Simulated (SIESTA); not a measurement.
# TiTeS in SIESTA: the effect of dispersion

Slab: TiTeS, a slab with vacuum.

```
Te Ti S
1.0
     3.60350    0.00000    0.00000
    -1.80175    3.12072    0.00000
     0.00000    0.00000   24.61032
Te Ti S
2 2 2
Direct
  0.00000 0.00000 0.30475
  0.00000 0.00000 0.56991
  0.33333 0.66667 0.38065
  0.33333 0.66667 0.64581
  0.66667 0.33333 0.43009
  0.66667 0.33333 0.69525
```

Alike in all runs:

| Item | Value |
| --- | --- |
| Program | SIESTA 5.4.2 |
| Task | single point |
| Functional | PBE |
| Potentials or basis | PseudoDojo 0.4 standard (PBE files) |
| Basis | DZP (energy shift 0.003 Ry; two zetas on semicore shells) |
| Grid cutoff | 800 Ry |
| Energy shift | 0.003 Ry |
| k mesh | 9 × 9 × 1 |
| Occupations | fermi-dirac, width 0.05 eV |
| Spin | no spin polarisation |

| dispersion | largest force (eV/Å) |
| --- | --- |
| none | ? |
| D3 | 0.56 |
| D3(BJ) | 0.51 |
| D4 | 0.49 |

What does the run with dispersion none give?

Largest force 0.48 eV/Å.

Wall time of the runs with 6 atoms in the input: PBE+D3(BJ) single point, 2 min; PBE single point, 2 min; PBE+D4 single point, 2.1 min; PBE+D3 single point, 2.1 min. They ran on one thread of Arm Neoverse V2. Each time covers all that its run computed. The hosts were shared with other jobs.
